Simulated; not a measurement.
ZrB:

```
Zr B
1.0
     0.00000    2.32500    2.32500
     2.32500    0.00000    2.32500
     2.32500    2.32500    0.00000
Zr B
1 1
Direct
  0.00000 0.00000 0.00000
  0.50000 0.50000 0.50000
```

Base run:

| Item | Value |
| --- | --- |
| Program | unnamed code |
| Functional | PBEsol |
| Potentials or basis | built-in PAW |
| Cutoff | 420 eV (not typed: the program's choice for these potentials) |
| k mesh | 7 × 7 × 7 |
| Occupations | fermi-dirac, width 0.05 eV |
| Spin | spin-orbit coupling, no magnetisation |

Its results: band gap on the k mesh none (metal or under the smearing width); pressure 29.1 GPa.

Question: After a change of settings the same cell gave: band gap on the k mesh none (metal or under the smearing width); pressure 25.0 GPa. Which change was it?
A. k mesh from 7 × 7 × 7 to 10 × 10 × 10; spin from spin-orbit coupling, no magnetisation to no spin polarisation; potential files from those of the base run to others of the same set
B. functional from PBEsol to r2SCAN; cutoff from 420 eV (not typed: the program's choice for these potentials) to 500 eV (not typed: the program's choice for these potentials)
C. functional from PBEsol to LDA

Answer: C.

LDA binds more tightly than PBEsol, so the same cell stands under less pressure.

Caveats: the PAW data sets come from PBE, with cores solved anew for the run's functional, which leaves a small shift of forces and pressure; the pressure on the cell as given is tens of GPa (some runs); so large a pressure means that the cell lies far from this level's equilibrium, or that cutoff or potentials fall short (some runs).

Runs at the PBE level aren't shown here.

Wall-clock times with 2 atoms in the input: PBEsol band structure, 1.1 s; LDA band structure with spin-orbit coupling, 4.6 s; PBEsol band structure with spin-orbit coupling, 6.8 s; r2SCAN band structure with spin-orbit coupling, 8.7 s. They ran on 2 threads of Arm Neoverse V2 or Intel Xeon Platinum 8488C (Sapphire Rapids). This isn't a like-for-like benchmark. The hosts were shared, so the times are rough. The program was a development build.
